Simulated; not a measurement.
# TiAl2 (010): what the settings of a slab run do

Aim: change the settings of a slab run of TiAl2 (010), some on purpose to poor values, and see what happens to convergence, surface energy and work function.

Program: an electronic-structure code. Level of theory: DFT PBEsol, scalar-relativistic, plane waves, PAW. These are calculated values, not measurements.

2 further runs of the same task are left out: 2 set aside as unsound or not needed. Runs told in other sessions of the task aren't counted.

### 1 Starting point

Symmetry: Pmmm, No. 47, orthorhombic system. Conventional cell: a = 3.901 Å, b = 3.972 Å, c = 23.287 Å, α = 90.00°, β = 90.00°, γ = 90.00°. Around Ti (site symmetry mm2) lie 6 Al at 2.79 to 2.86 Å and 2 Ti at 2.99 Å. Al (site symmetry mm2) is surrounded by 2 Al at 2.69 Å and 6 Ti at 2.79 to 2.86 Å. Al (site symmetry mm2) is surrounded by 6 Al at 2.69 to 2.88 Å and 6 Ti at 2.79 to 2.86 Å. Ti (site symmetry mm2) is surrounded by 10 Al at 2.71 to 2.86 Å and 2 Ti at 2.99 Å. Around Al (site symmetry mmm) lie 4 Ti at 2.71 Å and 8 Al at 2.78 to 2.88 Å. Al (site symmetry mmm) is surrounded by 4 Ti at 2.74 Å and 8 Al at 2.78 to 2.85 Å.

As a file:

```cif
data_structure
_symmetry_space_group_name_H-M 'P 1'
_symmetry_Int_Tables_number 1
_cell_length_a 3.9007
_cell_length_b 3.9724
_cell_length_c 23.2869
_cell_angle_alpha 90.000
_cell_angle_beta 90.000
_cell_angle_gamma 90.000
_cell_volume 360.83
loop_
_atom_site_label
_atom_site_type_symbol
_atom_site_fract_x
_atom_site_fract_y
_atom_site_fract_z
_atom_site_occupancy
Ti1 Ti 0.50000 0.00000 0.32207 1
Al1 Al 0.00000 0.50000 0.33071 1
Al2 Al 0.50000 0.50000 0.41051 1
Ti2 Ti 0.00000 0.00000 0.41915 1
Al3 Al 0.50000 0.00000 0.50000 1
Al4 Al 0.00000 0.50000 0.50000 1
Ti3 Ti 0.00000 0.00000 0.58085 1
Al5 Al 0.50000 0.50000 0.58949 1
Al6 Al 0.00000 0.50000 0.66929 1
Ti4 Ti 0.50000 0.00000 0.67793 1
```

It is a (010) slab, 8.3 Å thick as cut, with 15 Å of vacuum; its outer planes are TiAl (top) and TiAl (bottom), with the atoms at the bulk's places. The base run, made before with the input below, converged in 8 cycles: energy -13043.4257 eV, largest force 0.767 eV/Å, work function 3.96 eV.

File input.yaml:

```yaml
crystal:
  lattice:
    - [3.9006678799, 0.0, 0.0]
    - [0.0, 3.9724249773, 0.0]
    - [0.0, 0.0, 23.286854004]
  atoms:
    - { symbol: Ti, position: [0.5, 0.0, 0.3220701259] }
    - { symbol: Al, position: [0.0, 0.5, 0.3307051327] }
    - { symbol: Al, position: [0.5, 0.5, 0.4105103759] }
    - { symbol: Ti, position: [0.0, 0.0, 0.4191453827] }
    - { symbol: Al, position: [0.5, 0.0, 0.5] }
    - { symbol: Al, position: [0.0, 0.5, 0.5] }
    - { symbol: Ti, position: [0.0, 0.0, 0.5808546173] }
    - { symbol: Al, position: [0.5, 0.5, 0.5894896241] }
    - { symbol: Al, position: [0.0, 0.5, 0.6692948673] }
    - { symbol: Ti, position: [0.5, 0.0, 0.6779298741] }
basis:
  ecutwfc: 420
kpoints:
  mp_grid: { grid: [9, 9, 1] }
hamiltonian:
  xc: pbesol
scf:
  occupations: { method: gaussian, width: 0.1 }
output:
  forces: true
  stress: true
  eigenvalues: true
  write_density: true
  write_potential: true
  elf: true
  volumetric_format: npy
efield:
  axis: 3
  dipole_correction: true
  ramp_width: 0.04
```

### 2 Changed: no preconditioner, β = 0.7

The cell repeats along c, and a dipole correction in the vacuum removes the field between the copies.

input.yaml, as its differences from that of step 1:

```diff
@@ -24,2 +24,4 @@
   occupations: { method: gaussian, width: 0.1 }
+  mixing: { preconditioner: none, beta: 0.7 }
+  max_iter: 60
 output:
@@ -28,6 +30,2 @@
   eigenvalues: true
-  write_density: true
-  write_potential: true
-  elf: true
-  volumetric_format: npy
 efield:
```

Started as:

```
$ dft run input.yaml --threads 1 --pin off --max-ram 2560MiB --backend cpu --events-out ev --progress --plain --runs-dir out
```

Log, cut to the lines that bear on the results:

```text
[...]
SCF converged after 16 iterations
Stability not checked: this state was not tested for a lower state beside it, because the mixer in use, unlike msr1, does not test its closes by its own steps (another_mixer; see scf.mixing.algorithm and scf.lower_state_search)
Free energy (F): -13043.439750 eV
[...]
E sigma→0 (E₀):  -13043.425671 eV
Entropy (-TS):   -0.028159 eV (-2.816 meV/atom)
Fermi energy:    2.529744 eV
Dipole field:    D = -0.000062 V/Å  (p = -0.000123 e·Å, saw-weighted, corrected)
Work function:   Φ+ = 3.9581 eV   Φ− = 3.9567 eV
Levels:          The Fermi level and band energies are counted from a zero that moves with the ramp; work functions are not
[...]
--- Forces (eV/Å), atoms counted from 1 ---
  atom   1  Ti     0.00000000     0.00000000     0.76699146
  atom   2  Al    -0.00000000     0.00000000    -0.24707193
  atom   3  Al    -0.00000000     0.00000000    -0.30499739
  atom   4  Ti    -0.00000000     0.00000000    -0.48146536
  atom   5  Al     0.00000000     0.00000000     0.00004567
  atom   6  Al     0.00000000     0.00000000     0.00004276
  atom   7  Ti     0.00000000     0.00000000     0.48145970
  atom   8  Al     0.00000000     0.00000000     0.30500253
[...]
--- Stress (GPa, compression-positive) ---
       -2.840924      -0.000000      -0.000000
       -0.000000      -2.076692      -0.000000
       -0.000000      -0.000000      -0.587989
  P = ⅓ Tr σ = -1.8352 GPa (-18.352 kbar)
--- Band table (eV; the first three rows and the last of 25) ---
[...]
```

Run time: 73 s. Hardware: 1 thread of Intel Xeon at 2.70GHz, shared host; peak memory 0.64 GiB.

Read from this run: work function 3.96 eV.

### 3 Try: occupations gaussian 0.01 eV

input.yaml, as its differences from that of step 2:

```diff
@@ -23,5 +23,4 @@
 scf:
-  occupations: { method: gaussian, width: 0.1 }
-  mixing: { preconditioner: none, beta: 0.7 }
-  max_iter: 60
+  occupations: { method: gaussian, width: 0.01 }
+  max_iter: 94
 output:
```

Started as:

```
$ dft run input.yaml --threads 1 --pin off --max-ram 2560MiB --backend cpu --events-out ev --progress --plain --runs-dir out
```

Log, cut to the lines that bear on the results:

```text
Warning: RAYON_NUM_THREADS=1 ignored (pool sized by the plan → 1); use --threads N
[...]
Pseudopotentials: kind: paw
Pseudopotential: Ti, paw, valence charge 12, recommended cutoff 420 eV (normal), Ti.paw
Pseudopotential: Al, paw, valence charge 3, recommended cutoff 420 eV (normal), Al.paw
Functional definition: PBEsol
[...]
Crystal: 10 atoms, lattice volume = 360.832 Å³
Basis set: ecut = 420 eV, 7121 PW (Γ), exchange–correlation on 54×54×320 points (8 copies of the dense FFT grid, shifted against one another)
Bands: 43, of which v1, the nominal top of the filled ones, is band 33 counted from 1 (32 counted from 0)
Symmetry: 4 space group operations
k-points: 25 of 81
[...]
Fermi energy:    2.507374 eV
Dipole field:    D = 0.000005 V/Å  (p = 0.000009 e·Å, saw-weighted, corrected)
Work function:   Φ+ = 3.9812 eV   Φ− = 3.9814 eV
Levels:          The Fermi level and band energies are counted from a zero that moves with the ramp; work functions are not
[...]
--- Forces (eV/Å), atoms counted from 1 ---
  atom   1  Ti     0.00000000     0.00000000     0.75032733
  atom   2  Al    -0.00000000     0.00000000    -0.25352272
  atom   3  Al    -0.00000000     0.00000000    -0.30006602
  atom   4  Ti    -0.00000000     0.00000000    -0.44682455
  atom   5  Al    -0.00000000     0.00000000    -0.00000958
  atom   6  Al    -0.00000000     0.00000000    -0.00000595
  atom   7  Ti     0.00000000     0.00000000     0.44682728
  atom   8  Al     0.00000000     0.00000000     0.30006614
[...]
--- Stress (GPa, compression-positive) ---
       -2.862407      -0.000000      -0.000000
       -0.000000      -2.094157      -0.000000
       -0.000000      -0.000000      -0.570977
  P = ⅓ Tr σ = -1.8425 GPa (-18.425 kbar)
--- Band table (eV; the first three rows and the last of 25) ---
[...]
```

Run time: 53 s. Hardware: 1 thread of Intel Xeon at 2.70GHz, shared host; peak memory 0.65 GiB.

Read from this run: work function 3.98 eV.

### 4 Try: the slab 1 repeat of the bulk cell thinner

File input.yaml:

```yaml
crystal:
  lattice:
    - [3.9006678799, 0.0, 0.0]
    - [0.0, 3.9724249773, 0.0]
    - [0.0, 0.0, 17.2605773323]
  atoms:
    - { symbol: Ti, position: [0.5, 0.0, 0.4345161726] }
    - { symbol: Al, position: [0.0, 0.5, 0.446165965] }
    - { symbol: Al, position: [0.5, 0.5, 0.553834035] }
    - { symbol: Ti, position: [0.0, 0.0, 0.5654838274] }
basis:
  ecutwfc: 420
kpoints:
  mp_grid: { grid: [9, 9, 1] }
hamiltonian:
  xc: pbesol
scf:
  occupations: { method: gaussian, width: 0.1 }
output:
  forces: true
  stress: true
  eigenvalues: true
efield:
  axis: 3
  dipole_correction: true
  ramp_width: 0.04
```

Started as:

```
$ dft run input.yaml --threads 1 --pin off --max-ram 2560MiB --backend cpu --events-out ev --progress --plain --runs-dir out
```

Log, cut to the lines that bear on the results:

```text
[...]
SCF converged after 7 iterations
Free energy (F): -5994.772893 eV
[...]
E sigma→0 (E₀):  -5994.754150 eV
Entropy (-TS):   -0.037484 eV (-9.371 meV/atom)
Fermi energy:    -0.348158 eV
Dipole field:    D = 0.000003 V/Å  (p = 0.000005 e·Å, saw-weighted, corrected)
Work function:   Φ+ = 4.0978 eV   Φ− = 4.0979 eV
Levels:          The Fermi level and band energies are counted from a zero that moves with the ramp; work functions are not
[...]
--- Forces (eV/Å), atoms counted from 1 ---
  atom   1  Ti     0.00000000     0.00000000     0.84096549
  atom   2  Al     0.00000000     0.00000000     0.02565749
  atom   3  Al     0.00000000    -0.00000000    -0.02566046
  atom   4  Ti     0.00000000    -0.00000000    -0.84096814
[...]
--- Stress (GPa, compression-positive) ---
       -3.752410      -0.000000       0.000000
       -0.000000      -2.468435      -0.000000
        0.000000      -0.000000      -1.167451
  P = ⅓ Tr σ = -2.4628 GPa (-24.628 kbar)
--- Band table (eV; the first three rows and the last of 25) ---
  k-point 0: bands = ["-57.1537", "-57.1245", "-33.6816", "-33.5390", "-33.4869", "-33.4634", "-33.4316", "-33.3879", "-8.0055", "-4.6795", "-1.3686", "-1.2685", "-0.9214", "-0.8023", "-0.6102", "0.0971", "0.2250", "0.8221", "0.8822"]
[...]
```

Run time: 16 s. Hardware: 1 thread of Intel Xeon at 2.70GHz, shared host; peak memory 0.46 GiB.

From the log: work function 4.10 eV.

### 5 Try: dipole correction along a

File input.yaml:

```yaml
crystal:
  lattice:
    - [3.9006678799, 0.0, 0.0]
    - [0.0, 3.9724249773, 0.0]
    - [0.0, 0.0, 23.286854004]
  atoms:
    - { symbol: Ti, position: [0.5, 0.0, 0.3220701259] }
    - { symbol: Al, position: [0.0, 0.5, 0.3307051327] }
    - { symbol: Al, position: [0.5, 0.5, 0.4105103759] }
    - { symbol: Ti, position: [0.0, 0.0, 0.4191453827] }
    - { symbol: Al, position: [0.5, 0.0, 0.5] }
    - { symbol: Al, position: [0.0, 0.5, 0.5] }
    - { symbol: Ti, position: [0.0, 0.0, 0.5808546173] }
    - { symbol: Al, position: [0.5, 0.5, 0.5894896241] }
    - { symbol: Al, position: [0.0, 0.5, 0.6692948673] }
    - { symbol: Ti, position: [0.5, 0.0, 0.6779298741] }
basis:
  ecutwfc: 420
kpoints:
  mp_grid: { grid: [9, 9, 1] }
hamiltonian:
  xc: pbesol
scf:
  occupations: { method: gaussian, width: 0.1 }
output:
  forces: true
  stress: true
  eigenvalues: true
efield:
  axis: 1
  dipole_correction: true
  ramp_width: 0.04
```

Started as:

```
$ dft run input.yaml --threads 1 --pin off --max-ram 2560MiB --backend cpu --events-out ev --progress --plain --runs-dir out
```

Log, cut to the lines that bear on the results:

```text
Warning: RAYON_NUM_THREADS=1 ignored (pool sized by the plan → 1); use --threads N
[...]
Pseudopotentials: kind: paw
Pseudopotential: Ti, paw, valence charge 12, recommended cutoff 420 eV (normal), Ti.paw
Pseudopotential: Al, paw, valence charge 3, recommended cutoff 420 eV (normal), Al.paw
Functional definition: PBEsol
[...]
Crystal: 10 atoms, lattice volume = 360.832 Å³
Basis set: ecut = 420 eV, 7121 PW (Γ), exchange–correlation on 54×54×320 points (8 copies of the dense FFT grid, shifted against one another)
Bands: 43, of which v1, the nominal top of the filled ones, is band 33 counted from 1 (32 counted from 0)
Symmetry: 4 space group operations
k-points: 25 of 81 (time reversal used)
[...]
SCF iter   1: F=—  HF=-13043.688081 eV  |F-HF|=—  |Δ(HF+E_count)|=         —  Δρ=2.02e-2  dr2=5.69e0  ethr=1.77e-3  p=0.567 e·Å  D=2.85e-1 V/Å  ΔV_dip=-1.11 eV  dr2_dipole=1.22e0  V_vac-E_F(+/−)=-1.39/0.00 eV  ⟨swp⟩=8.7  Hψ=5284  notcnv=0
[...]
WARN: efield: at this solve's end the planar-averaged density reaches 2.90e-1 e/Å³ inside the ramp window [0.4736, 0.0264] (bound 1e-5 e/Å³); the window's nearer edge stands 0.00 Å from this solve's nearest atom along the axis. Its work functions, free energy, forces, stress, dipole, [...]
Dipole field:    D = 0.145907 V/Å  (p = 0.290950 e·Å, saw-weighted, corrected)
Work function:   Φ+ = -1.1790 eV (in doubt: plateau slope 4.0e0 eV/Å)   Φ− = -0.2546 eV (in doubt: plateau slope 3.9e0 eV/Å)
Levels:          The Fermi level and band energies are counted from a zero that moves with the ramp; work functions are not
Vacuum region:   at the solve's end the planar-averaged density reaches 2.90e-1 e/Å³ inside the ramp window [0.4736, 0.0264] (bound 1e-5 e/Å³)
[...]
--- Forces (eV/Å), atoms counted from 1 ---
  atom   1  Ti    -0.58844703    -0.00000000     0.80253912
  atom   2  Al    -0.47456360     0.00000000    -0.27784744
  atom   3  Al    -0.47321653     0.00000000    -0.30913054
  atom   4  Ti    -0.60043488    -0.00000000    -0.50882382
  atom   5  Al    -0.48092103     0.00000000     0.00000000
  atom   6  Al    -0.47242597     0.00000000     0.00000000
  atom   7  Ti    -0.60043488    -0.00000000     0.50882382
  atom   8  Al    -0.47321653     0.00000000     0.30913054
[...]
--- Stress (GPa, compression-positive) ---
       -2.836911      -0.000000       0.000000
       -0.000000      -2.072587      -0.000000
        0.000000      -0.000000      -0.548001
  P = ⅓ Tr σ = -1.8192 GPa (-18.192 kbar)
--- Band table (eV; the first three rows and the last of 25) ---
[...]
```

Run time: 51 s. Hardware: 1 thread of Intel Xeon at 2.70GHz, shared host; peak memory 0.64 GiB.

The log marks the vacuum level as in doubt, so these levels are not sound.

(Part 1 of 2 ends here.)
